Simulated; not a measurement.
# Sr2CuP2O8 (C2/m): probes of nuclei, edges and cores, part 2 of 2

Aim: for Sr2CuP2O8 (C2/m) in the cell below, make these runs: field gradients and densities at the nuclei; the cell as listed in the source, atoms relaxed.

DFT PBE, scalar-relativistic, plane waves, PAW.

### 3 The cell as listed in the source

File input.yaml:

```yaml
crystal:
  lattice:
    - [5.825732, -2.566447, 0.0]
    - [5.825732, 2.566447, 0.0]
    - [-1.8832, 0.0, 6.408491]
  atoms:
    - { symbol: Sr, position: [0.1702469532, 0.1702469532, 0.2171192092] }
    - { symbol: Sr, position: [0.8297530468, 0.8297530468, 0.7828807908] }
    - { symbol: Cu, position: [0.5, 0.5, 0.5], spin: 0.68 }
    - { symbol: P, position: [0.8571505247, 0.8571505247, 0.2896937782] }
    - { symbol: P, position: [0.1428494753, 0.1428494753, 0.7103062218] }
    - { symbol: O, position: [0.8853545687, 0.3760280826, 0.5635092576] }
    - { symbol: O, position: [0.6239719174, 0.1146454313, 0.4364907424] }
    - { symbol: O, position: [0.1146454313, 0.6239719174, 0.4364907424] }
    - { symbol: O, position: [0.3760280826, 0.8853545687, 0.5635092576] }
    - { symbol: O, position: [0.7279538845, 0.7279538845, 0.1422020196] }
    - { symbol: O, position: [0.0502941623, 0.0502941623, 0.833276152] }
    - { symbol: O, position: [0.9497058377, 0.9497058377, 0.166723848] }
    - { symbol: O, position: [0.2720461155, 0.2720461155, 0.8577979804] }
basis:
  ecutwfc: 420
  ecutrho_ratio: 4
kpoints:
  mp_grid: { grid: [6, 6, 4] }
hamiltonian:
  xc: pbe
scf:
  occupations: { method: gaussian, width: 0.05 }
output:
  forces: true
  stress: true
  eigenvalues: true
  populations: true
  efg:
    contact_densities: true
    quadrupole_moments_barn: { O: -0.02558, Sr: 0.305, Cu: -0.22 }
magnetization:
  spin_polarized: true
relax:
  f_tol: 0.01
  max_steps: 40
```

Started as:

```sh
$ dft run input.yaml --threads 4 --pin off --max-ram 10240MiB --backend cpu --events-out ev --progress --plain --runs-dir out
```

What it wrote:

```text
Warning: output.stress: scf.convergence.dr2_threshold = 1e-7 eV (the SCF's general default) is looser than the 1.3e-9 eV advised for a printed stress (1e-10 eV for each atom of the cell: 13). What an SCF threshold leaves in a stress goes as its square root, and in the free energy as the threshold itself, and one threshold admits the most on a small cell: of the crystals measured, under no hybrid functional and no lock of the moments, on runs that ended without the residual-converged pass, on stresses that held no estimate of that error, the worst erred by over 100 MPa in a component at 1e-7 eV an atom and by under 5 at 1e-10. Every solve of this run answers to scf.convergence.dr2_threshold, and the tensor of one is reported: a single SCF on the reported geometry and on this run's grids (its basis.xc_grid and basis.ecutrho_ratio typed), with scf.convergence.dr2_threshold at 1.3e-9 eV or tighter, prints it and tightens no other solve. Else set scf.convergence.dr2_threshold to 1.3e-9 eV or tighter. The threshold is an SCF's pass mark: one that does not reach it within its budget of iterations ends unconverged, or closes short of it on a stop that the run arms, and scf.convergence.dr2_threshold's page says what that costs each kind of run
Warning: RAYON_NUM_THREADS=4 ignored (pool sized by the plan → 4); use --threads N
Sr: output.efg is read without spin–orbit coupling, which moves field gradients at and beside such atoms by some per cent and up to a factor of two; PAW files take it under magnetization.noncollinear and magnetization.spin_orbit
Engine: dft, x86_64-unknown-linux-gnu
Pseudopotentials: kind: paw
Pseudopotential: Sr, paw, valence charge 10, recommended cutoff 420 eV (normal), Sr.paw
Pseudopotential: Cu, paw, valence charge 19, recommended cutoff 420 eV (normal), Cu.paw
Pseudopotential: P, paw, valence charge 5, recommended cutoff 420 eV (normal), P.paw
Pseudopotential: O, paw, valence charge 6, recommended cutoff 420 eV (normal), O.paw
Functional definition: PBE
  parameter kappa = 0.804
  parameter beta = 0.06672455060314922
  exchange = pbe_x(kappa = kappa, mu = beta*pi^2/3)
  correlation = pbe_c(beta = beta)
Crystal: 13 atoms, lattice volume = 191.632 Å³
Basis set: ecut = 420 eV, 3747 PW (Γ), exchange–correlation on 90×90×90 points (8 copies of the dense FFT grid, shifted against one another)
Bands: 62, of which v1, the nominal top of the filled ones, is band 49 counted from 1 (48 counted from 0)
Symmetry: 4 space group operations
Space group: C2/m (ITA 12), of the structure as read, at distance tolerance 5.8e-5 Å
Magnetic group: BNS 12.58 (UNI 65), of the structure as read, at distance tolerance 5.8e-5 Å
k-points: 47 of 144
Non-local potential: Sr, projectors of the file, l = 0: 3, l = 1: 2, l = 2: 2
Non-local potential: Cu, projectors of the file, l = 0: 3, l = 1: 2, l = 2: 3, l = 3: 1
Non-local potential: P, projectors of the file, l = 0: 2, l = 1: 2, l = 2: 2
Non-local potential: O, projectors of the file, l = 0: 2, l = 1: 2, l = 2: 1
PAW form: soft (Blöchl's): semilocal exchange-correlation on the pseudo side does not see the compensation charge
PAW one-centre angular grid: Sr, 110 points (default); XC on 64 Gauss nodes
PAW one-centre angular grid: Cu, 590 points (default); XC on 64 Gauss nodes
PAW one-centre angular grid: P, 110 points (default); XC on 64 Gauss nodes
PAW one-centre angular grid: O, 110 points (default); XC on 64 Gauss nodes
Initial density: superposition of atomic densities (chi_scale 0.1, normalization cell, long waves kept (reshape's long-wave potential 0.03 eV rms))
Starting moments: Σ|m| = 0.68 μB on 1 of 13 sites
Initial wavefunctions: pseudopotential atomic-orbital guess
Functional: x = pbe(κ = 0.804, μ = 0.2195149727645171), c = pbe(β = 0.06672455060314922)
SCF iter   1: F=—  HF=-19780.332583 eV  |F-HF|=—  |Δ(HF+E_count)|=         —  Δρ=4.61e-2 (↑3.39e-2 ↓4.61e-2)  dr2=1.32e1  dr2_m=3.97e-1  M=0.410 μB ∫|m|=0.436 μB  β_m=0.30  ethr=3.10e-3  ⟨swp⟩=10.8  Hψ=35040  notcnv=0  defer=32
preconditioner: auto → Kerker (q_TF=auto, 2.436 Å⁻¹)  [metal: Δε(μ)=0.007 eV  Ē_g=14.456 eV  σ=0.050 eV  W_gap=0.08  n_scr=40 (ndim 8)  ℏωp=24.7 eV  f_vac=0.061  D(μ)=3.52/eV (n_scr^D=20)]
spin=Collinear: Kerker preconditioning applied to the charge; magnetization (m = ρ↑ − ρ↓) channel mixes plain (no charge-response kernel on spin).
SCF iter   2: F=—  HF=-19778.518441 eV  |F-HF|=—  |Δ(HF+E_count)|=    1.81e0  Δρ=2.65e-2 (↑2.48e-2 ↓2.65e-2)  dr2=7.07e0  dr2_m=5.72e-2  M=0.666 μB ∫|m|=0.700 μB  β_m=0.30  ethr=3.10e-3  ⟨swp⟩=2.9  Hψ=10192  notcnv=0  defer=625
SCF iter   3: F=—  HF=-19777.129723 eV  |F-HF|=—  |Δ(HF+E_count)|=    1.39e0  Δρ=1.53e-2 (↑1.35e-2 ↓1.53e-2)  dr2=2.55e0  dr2_m=4.52e-2  M=0.802 μB ∫|m|=0.842 μB  β_m=1.00  ethr=3.10e-3  ⟨swp⟩=3.6  Hψ=9959  notcnv=0  defer=617
SCF iter   4: F=—  HF=-19776.550960 eV  |F-HF|=—  |Δ(HF+E_count)|=   5.79e-1  Δρ=1.40e-2 (↑7.39e-3 ↓1.40e-2)  dr2=8.94e-1  dr2_m=9.03e-2  M=0.997 μB ∫|m|=1.069 μB  β_m=1.00  ethr=2.63e-3  ⟨swp⟩=4.1  Hψ=11061  notcnv=0  defer=609
SCF iter   5: F=—  HF=-19776.394826 eV  |F-HF|=—  |Δ(HF+E_count)|=   1.56e-1  Δρ=4.99e-3 (↑4.95e-3 ↓4.99e-3)  dr2=3.14e-1  dr2_m=1.53e-4  M=1.000 μB ∫|m|=1.085 μB  β_m=1.00  ethr=9.21e-4  ⟨swp⟩=4.6  Hψ=9922  notcnv=0  defer=614
SCF iter   6: F=—  HF=-19776.374137 eV  |F-HF|=—  |Δ(HF+E_count)|=   2.07e-2  Δρ=4.84e-3 (↑3.13e-3 ↓4.84e-3)  dr2=7.66e-2  dr2_m=3.89e-3  M=1.000 μB ∫|m|=1.088 μB  β_m=0.30  ethr=3.24e-4  ⟨swp⟩=4.6  Hψ=11443  notcnv=0  defer=624
Mixer restart at iter 6: flushing history
spin-set hold released at iteration 6 (site moments contracting): the magnetisation degrees of freedom join the quasi-Newton model from the next iteration; the mixer history was flushed
SCF iter   7: F=—  HF=-19776.400007 eV  |F-HF|=—  |Δ(HF+E_count)|=   2.59e-2  Δρ=3.45e-3 (↑2.43e-3 ↓3.45e-3)  dr2=4.98e-2  dr2_m=1.54e-3  M=1.000 μB ∫|m|=1.090 μB  β_m=0.65  ethr=7.90e-5  ⟨swp⟩=1.8  Hψ=6000  notcnv=0  defer=619
SCF iter   8: F=—  HF=-19776.430338 eV  |F-HF|=—  |Δ(HF+E_count)|=   3.03e-2  Δρ=7.54e-4 (↑7.54e-4 ↓5.82e-4)  dr2=6.38e-3  dr2_m=6.89e-5  M=1.000 μB ∫|m|=1.098 μB  β_m=0.79  ethr=5.13e-5  ⟨swp⟩=2.9  Hψ=10235  notcnv=0  defer=619
SCF iter   9: F=—  HF=-19776.434215 eV  |F-HF|=—  |Δ(HF+E_count)|=   3.88e-3  Δρ=1.75e-3 (↑7.84e-4 ↓1.75e-3)  dr2=1.07e-2  dr2_m=4.91e-4  M=1.000 μB ∫|m|=1.100 μB  β_m=0.66  ethr=6.58e-6  ⟨swp⟩=2.3  Hψ=10090  notcnv=0  defer=619
SCF iter  10: F=—  HF=-19776.433928 eV  |F-HF|=—  |Δ(HF+E_count)|=   2.87e-4  Δρ=3.00e-4 (↑2.57e-4 ↓3.00e-4)  dr2=1.91e-3  dr2_m=1.88e-5  M=1.000 μB ∫|m|=1.099 μB  β_m=0.81  ethr=6.58e-6  ⟨swp⟩=2.2  Hψ=10785  notcnv=0  defer=624
SCF iter  11: F=—  HF=-19776.435045 eV  |F-HF|=—  |Δ(HF+E_count)|=   1.12e-3  Δρ=2.08e-4 (↑2.08e-4 ↓1.98e-4)  dr2=5.77e-4  dr2_m=1.72e-5  M=1.000 μB ∫|m|=1.099 μB  β_m=0.86  ethr=1.97e-6  ⟨swp⟩=2.1  Hψ=8914  notcnv=0  defer=631
SCF iter  12: F=—  HF=-19776.435375 eV  |F-HF|=—  |Δ(HF+E_count)|=   3.29e-4  Δρ=3.81e-4 (↑1.56e-4 ↓3.81e-4)  dr2=4.80e-4  dr2_m=3.11e-5  M=1.000 μB ∫|m|=1.099 μB  β_m=0.93  ethr=5.95e-7  ⟨swp⟩=2.2  Hψ=8535  notcnv=0  defer=631
SCF iter  13: F=—  HF=-19776.435407 eV  |F-HF|=—  |Δ(HF+E_count)|=   3.21e-5  Δρ=1.89e-4 (↑1.16e-4 ↓1.89e-4)  dr2=1.60e-4  dr2_m=4.53e-6  M=1.000 μB ∫|m|=1.099 μB  β_m=0.84  ethr=4.95e-7  ⟨swp⟩=2.2  Hψ=7822  notcnv=0  defer=631
SCF iter  14: F=—  HF=-19776.435389 eV  |F-HF|=—  |Δ(HF+E_count)|=   1.81e-5  Δρ=4.65e-5 (↑2.82e-5 ↓4.65e-5)  dr2=2.31e-5  dr2_m=8.70e-7  M=1.000 μB ∫|m|=1.099 μB  β_m=0.92  ethr=1.65e-7  ⟨swp⟩=2.0  Hψ=7878  notcnv=0  defer=631
SCF iter  15: F=—  HF=-19776.435391 eV  |F-HF|=—  |Δ(HF+E_count)|=   2.60e-6  Δρ=3.48e-5 (↑3.32e-5 ↓3.48e-5)  dr2=1.15e-5  dr2_m=2.58e-8  M=1.000 μB ∫|m|=1.099 μB  β_m=0.84  ethr=2.39e-8  ⟨swp⟩=2.2  Hψ=9038  notcnv=0  defer=631
SCF iter  16: F=—  HF=-19776.435390 eV  |F-HF|=—  |Δ(HF+E_count)|=   1.04e-6  Δρ=1.14e-5 (↑1.13e-5 ↓1.14e-5)  dr2=3.10e-6  dr2_m=1.88e-9  M=1.000 μB ∫|m|=1.099 μB  β_m=0.92  ethr=1.19e-8  ⟨swp⟩=2.0  Hψ=7970  notcnv=0  defer=631
SCF iter  17: F=-19776.435390 eV  HF=-19776.435390 eV  |F-HF|=3.83e-7  |Δ(HF+E_count)|=   8.18e-8  Δρ=5.59e-6 (↑5.51e-6 ↓5.59e-6)  dr2=7.27e-7  dr2_m=1.16e-9  M=1.000 μB ∫|m|=1.099 μB  ethr=2.58e-9  ⟨swp⟩=18.9  Hψ=34915  notcnv=0
SCF 1 converged in 17 iterations: F = -19776.435390 eV  dr2 = 7.27e-7
relax step   1: F+E_penalty+E_count = -19776.43538976 eV  Δ(F+E_penalty+E_count) = +0.000e0 eV  max|allowed force component| = 4.824e-2 eV/Å  Δτ_max = 0.0000 Å  (17 SCF iters, dr2 threshold 2.50e-6 eV, accepted)
[... 13 lines left out ...]
relax step   2: F+E_penalty+E_count = -19776.43552076 eV  Δ(F+E_penalty+E_count) = -1.310e-4 eV  max|allowed force component| = 2.857e-2 eV/Å  Δτ_max = 0.0024 Å  (6 SCF iters, dr2 threshold 1.45e-7 eV, accepted)
[... 9 lines left out ...]
relax step   3: F+E_penalty+E_count = -19776.43558022 eV  Δ(F+E_penalty+E_count) = -5.946e-5 eV  max|allowed force component| = 1.159e-2 eV/Å  Δτ_max = 0.0021 Å  (6 SCF iters, accepted)
[... 8 lines left out ...]
relax step   4: F+E_penalty+E_count = -19776.43559542 eV  Δ(F+E_penalty+E_count) = -1.520e-5 eV  max|allowed force component| = 3.384e-3 eV/Å  Δτ_max = 0.0016 Å  (5 SCF iters, accepted)
SCF converged after 5 iterations
Magnetization: 1.0000 μB (49.0000 up, 48.0000 down)
Absolute magnetization: 1.0865 μB (∫|ρ↑−ρ↓|, with the PAW one-centre terms)
Spin contamination: 0.0011 ħ² per cell (⟨S²⟩ above its minimum at these occupations)
Per-site moments (μB) at R_I (Å): [(0.0001142586913284424, 1.028856187357843), (0.00011425869132840474, 1.028856187357843), (0.6216453970477863, 0.8084612617665308), (0.0012852072252809443, 0.6310059177342567), (0.0012852072252809495, 0.6310059177342568), (0.06604955149667967, 0.6511735834233998), (0.06604955149667979, 0.6511735834233999), (0.06604955149667979, 0.6511735834233999), (0.06604955149667978, 0.6511735834233998), (0.017903370331212476, 0.6386352423888657), (0.001181996496770153, 0.6310059177342568), (0.0011819964967701784, 0.6310059177342567), (0.01790337033121255, 0.6386352423888665)]
Free energy (F): -19776.435595 eV
Harris-Foulkes:  -19776.435595 eV  (|F-HF|=3.86e-10)
Internal energy: -19776.435595 eV  (E = F + TS)
E sigma→0 (E₀):  -19776.435595 eV
Fermi energy:    5.979858 eV
--- Per-component energies (eV) ---
  E_band       = -909.148232
  E_kinetic    = 2360.773223
  E_local      = -11760.153359  (includes V_loc(G=0)·N_el)
  E_nonlocal   = 1238.817654
  E_hartree    = 4703.726666
  E_xc         = -1156.690760
  E_vxc        = -1323.566394  (∫ρ·V_xc dr)
  E_paw        = -9455.563031  (= ΣΔE_a)
  E_vpaw       = -832.489659  (= ΣTr[D̂ρ^β])
  E_aug_tail   = 0.020262  (compensation charges beyond the density's cutoff)
  E_ewald      = -5707.366250
  E_smearing   = -0.000000  (= −TS)
  E_closure    = -0.000000  (closes the sum)
  Σ components = -19776.435595   (vs F -19776.435595, Δ=0.00e0)
--- Forces (eV/Å), atoms counted from 1 ---
  atom   1  Sr    -0.00005242     0.00000000    -0.00104836
  atom   2  Sr     0.00005242     0.00000000     0.00104836
  atom   3  Cu     0.00000000     0.00000000     0.00000000
  atom   4  P      0.00009949     0.00000000    -0.00194897
  atom   5  P     -0.00009949     0.00000000     0.00194897
  atom   6  O     -0.00024280    -0.00338397    -0.00131290
  atom   7  O      0.00024280    -0.00338397     0.00131290
  atom   8  O      0.00024280     0.00338397     0.00131290
  atom   9  O     -0.00024280     0.00338397    -0.00131290
  atom  10  O      0.00064188     0.00000000    -0.00058213
  atom  11  O      0.00302787     0.00000000    -0.00070932
  atom  12  O     -0.00302787     0.00000000     0.00070932
  atom  13  O     -0.00064188     0.00000000     0.00058213
  max |Σ_I F_I| component: 2.17e-19 eV/Å
--- Stress (GPa, compression-positive) ---
        0.030962       0.000000      -0.055584
        0.000000       0.043101       0.000000
       -0.055599       0.000000       0.106192
  P = ⅓ Tr σ = 0.0601 GPa (0.601 kbar)
--- PAW observables at the nuclei: V_zz in 10²¹ V/m², potentials from the cell's mean, atoms counted from 1 ---
  atom   1  Sr V_zz =    -4.887917   η = 0.3337   by run symmetry: allowed   C_q = -36.0477 MHz
            electrostatic potential = -5507.503087 V   contact ρ = 401061.354254 e/Å³   contact ρ_s (e/Å³): all electrons -0.026669, valence -0.026607
  atom   2  Sr V_zz =    -4.887917   η = 0.3337   by run symmetry: allowed   C_q = -36.0477 MHz
            electrostatic potential = -5507.503087 V   contact ρ = 401061.354254 e/Å³   contact ρ_s (e/Å³): all electrons -0.026669, valence -0.026607
  atom   3  Cu V_zz =    -6.437396   η = 0.0486   by run symmetry: allowed   C_q = +34.2442 MHz
            electrostatic potential = -3751.971939 V   contact ρ = 147548.306297 e/Å³   contact ρ_s (e/Å³): all electrons -1.688770, valence +0.371642
  atom   4  P  V_zz =    -1.958593   η = 0.8904   by run symmetry: allowed
            electrostatic potential = -1489.995785 V   contact ρ = 16008.479189 e/Å³   contact ρ_s (e/Å³): all electrons +0.011136, valence +0.010118
  atom   5  P  V_zz =    -1.958593   η = 0.8904   by run symmetry: allowed
            electrostatic potential = -1489.995785 V   contact ρ = 16008.479189 e/Å³   contact ρ_s (e/Å³): all electrons +0.011136, valence +0.010118
  atom   6  O  V_zz =    +8.857972   η = 0.5794   by run symmetry: allowed   C_q = -5.4788 MHz
            electrostatic potential = -620.969874 V   contact ρ = 2156.561780 e/Å³   contact ρ_s (e/Å³): all electrons +0.500399, valence +0.607325
  atom   7  O  V_zz =    +8.857972   η = 0.5794   by run symmetry: allowed   C_q = -5.4788 MHz
            electrostatic potential = -620.969874 V   contact ρ = 2156.561780 e/Å³   contact ρ_s (e/Å³): all electrons +0.500399, valence +0.607325
  atom   8  O  V_zz =    +8.857972   η = 0.5794   by run symmetry: allowed   C_q = -5.4788 MHz
            electrostatic potential = -620.969874 V   contact ρ = 2156.561780 e/Å³   contact ρ_s (e/Å³): all electrons +0.500399, valence +0.607325
  atom   9  O  V_zz =    +8.857972   η = 0.5794   by run symmetry: allowed   C_q = -5.4788 MHz
            electrostatic potential = -620.969874 V   contact ρ = 2156.561780 e/Å³   contact ρ_s (e/Å³): all electrons +0.500399, valence +0.607325
  atom  10  O  V_zz =    +7.509001   η = 0.0811   by run symmetry: allowed   C_q = -4.6445 MHz
            electrostatic potential = -621.633075 V   contact ρ = 2157.247180 e/Å³   contact ρ_s (e/Å³): all electrons +0.021720, valence +0.055052
  atom  11  O  V_zz =    +8.004850   η = 0.0062   by run symmetry: allowed   C_q = -4.9512 MHz
            electrostatic potential = -621.661968 V   contact ρ = 2156.692086 e/Å³   contact ρ_s (e/Å³): all electrons -0.008615, valence -0.006209
  atom  12  O  V_zz =    +8.004850   η = 0.0062   by run symmetry: allowed   C_q = -4.9512 MHz
            electrostatic potential = -621.661968 V   contact ρ = 2156.692086 e/Å³   contact ρ_s (e/Å³): all electrons -0.008615, valence -0.006209
  atom  13  O  V_zz =    +7.509001   η = 0.0811   by run symmetry: allowed   C_q = -4.6445 MHz
            electrostatic potential = -621.633075 V   contact ρ = 2157.247180 e/Å³   contact ρ_s (e/Å³): all electrons +0.021720, valence +0.055052
--- Band table (eV; the first three rows and the last of 94) ---
  k-point 0 ↑: bands = ["-106.9789", "-64.6726", "-64.6584", "-63.6734", "-27.3969", "-27.3835", "-15.3480", "-15.1253", "-13.0345", "-12.8701", "-12.8689", "-12.8516", "-12.5517", "-12.3625", "-9.4500", "-9.4060", "-9.3996", "-9.3916", "-9.2448", "-9.1671", "-3.1238", "-2.5634", "-0.7040", "-0.5613", "-0.0585", "0.0011", "0.2310", "0.7548", "1.0486", "1.5561", "1.6742", "1.9673", "2.0325", "2.4331", "2.7104", "3.1626", "3.2975", "3.4428", "3.4583", "3.5443", "3.6407", "3.9099", "3.9492", "4.1026", "4.2612", "4.2641", "4.3267", "4.6340", "5.5121", "9.3727", "11.2576", "12.1251", "12.7489", "12.8235", "12.9632", "13.1712", "13.2242", "13.3929", "13.6070", "13.7017", "13.9165", "13.9767"]
[... 3 lines left out ...]
--- Relaxed structure (4 steps of the walk, 4 accepted, 0 SCFs on fresh bases) ---
  F+E_penalty+E_count = -19776.43559542 eV   max|allowed force component| = 3.384e-3 eV/Å
  atoms:
    - { symbol: Sr, position: [0.17035443865037408, 0.17035443865037408, 0.2171277853469062] }
    - { symbol: Sr, position: [0.8296455613496259, 0.8296455613496259, 0.7828722146530939] }
    - { symbol: Cu, position: [0.5, 0.5, 0.5] }
    - { symbol: P, position: [0.8572989361346737, 0.8572989361346737, 0.28977333668370575] }
    - { symbol: P, position: [0.1427010638653263, 0.1427010638653263, 0.7102266633162942] }
    - { symbol: O, position: [0.8852529583178643, 0.3760726689619004, 0.563295743524409] }
    - { symbol: O, position: [0.6239273310380997, 0.11474704168213574, 0.4367042564755911] }
    - { symbol: O, position: [0.11474704168213574, 0.6239273310380997, 0.4367042564755911] }
    - { symbol: O, position: [0.3760726689619004, 0.8852529583178643, 0.563295743524409] }
    - { symbol: O, position: [0.7282713191301261, 0.7282713191301261, 0.14209029281279745] }
    - { symbol: O, position: [0.050049617633088156, 0.050049617633088156, 0.8331967853403837] }
    - { symbol: O, position: [0.9499503823669118, 0.9499503823669118, 0.16680321465961637] }
    - { symbol: O, position: [0.2717286808698739, 0.2717286808698739, 0.8579097071872026] }
--- Löwdin populations: 13 sites ---
  site symbol       q [e]    m [muB]
     0     Sr      8.2551    -0.0004
     1     Sr      8.2551    -0.0004
     2     Cu     17.8578     0.5545
     3      P      2.9347    -0.0006
     4      P      2.9347    -0.0006
     5      O      6.9172     0.0958
     6      O      6.9172     0.0958
     7      O      6.9172     0.0958
     8      O      6.9172     0.0958
     9      O      6.9498     0.0246
    10      O      6.9650     0.0019
    11      O      6.9650     0.0019
    12      O      6.9498     0.0246
  spilling = 0.013034 (of n_electrons = 97.000000)
```

Run time: 69 s. Hardware: 4 threads of Intel Xeon Platinum 8375C at 2.90GHz (Ice Lake), shared host; peak memory 1.3 GiB.

Relaxation path:

```
step  energy from step 1 (meV/atom)  largest force component (eV/Å)
   1                            0.0                           0.048
   2                            0.0                           0.029
   3                            0.0                           0.012
   4                            0.0                           0.003
```

Step 1 is the start.

This gives: volume 14.741 Å³/atom, pressure 0.06 GPa, mesh gap 0.53 eV, moments in the atoms' spheres Cu 0.62; O 0.07 μB.

```
site  Vzz (10²¹ V/m²)     η  isotope  CQ (MHz)
 Sr1           -4.888  0.33     87Sr    -36.05
 Sr2           -4.888  0.33     87Sr    -36.05
 Cu3           -6.437  0.05     63Cu     34.24
  P4           -1.959  0.89        -         -
  P5           -1.959  0.89        -         -
  O6            8.858  0.58      17O     -5.48
  O7            8.858  0.58      17O     -5.48
  O8            8.858  0.58      17O     -5.48
  O9            8.858  0.58      17O     -5.48
 O10            7.509  0.08      17O     -4.64
 O11            8.005  0.01      17O     -4.95
 O12            8.005  0.01      17O     -4.95
 O13            7.509  0.08      17O     -4.64
```

### 4 What came out

What follows sums up all 2 parts.

| quantity | value |
| --- | --- |
| largest field gradient | 8.86 × 10²¹ V/m² at O6 |
| largest field gradient (listed cell) | 8.86 × 10²¹ V/m² at O6 |
| pressure at the listed cell | 0.1 GPa |

The listed cell is at this level's equilibrium volume within 0.3 GPa.
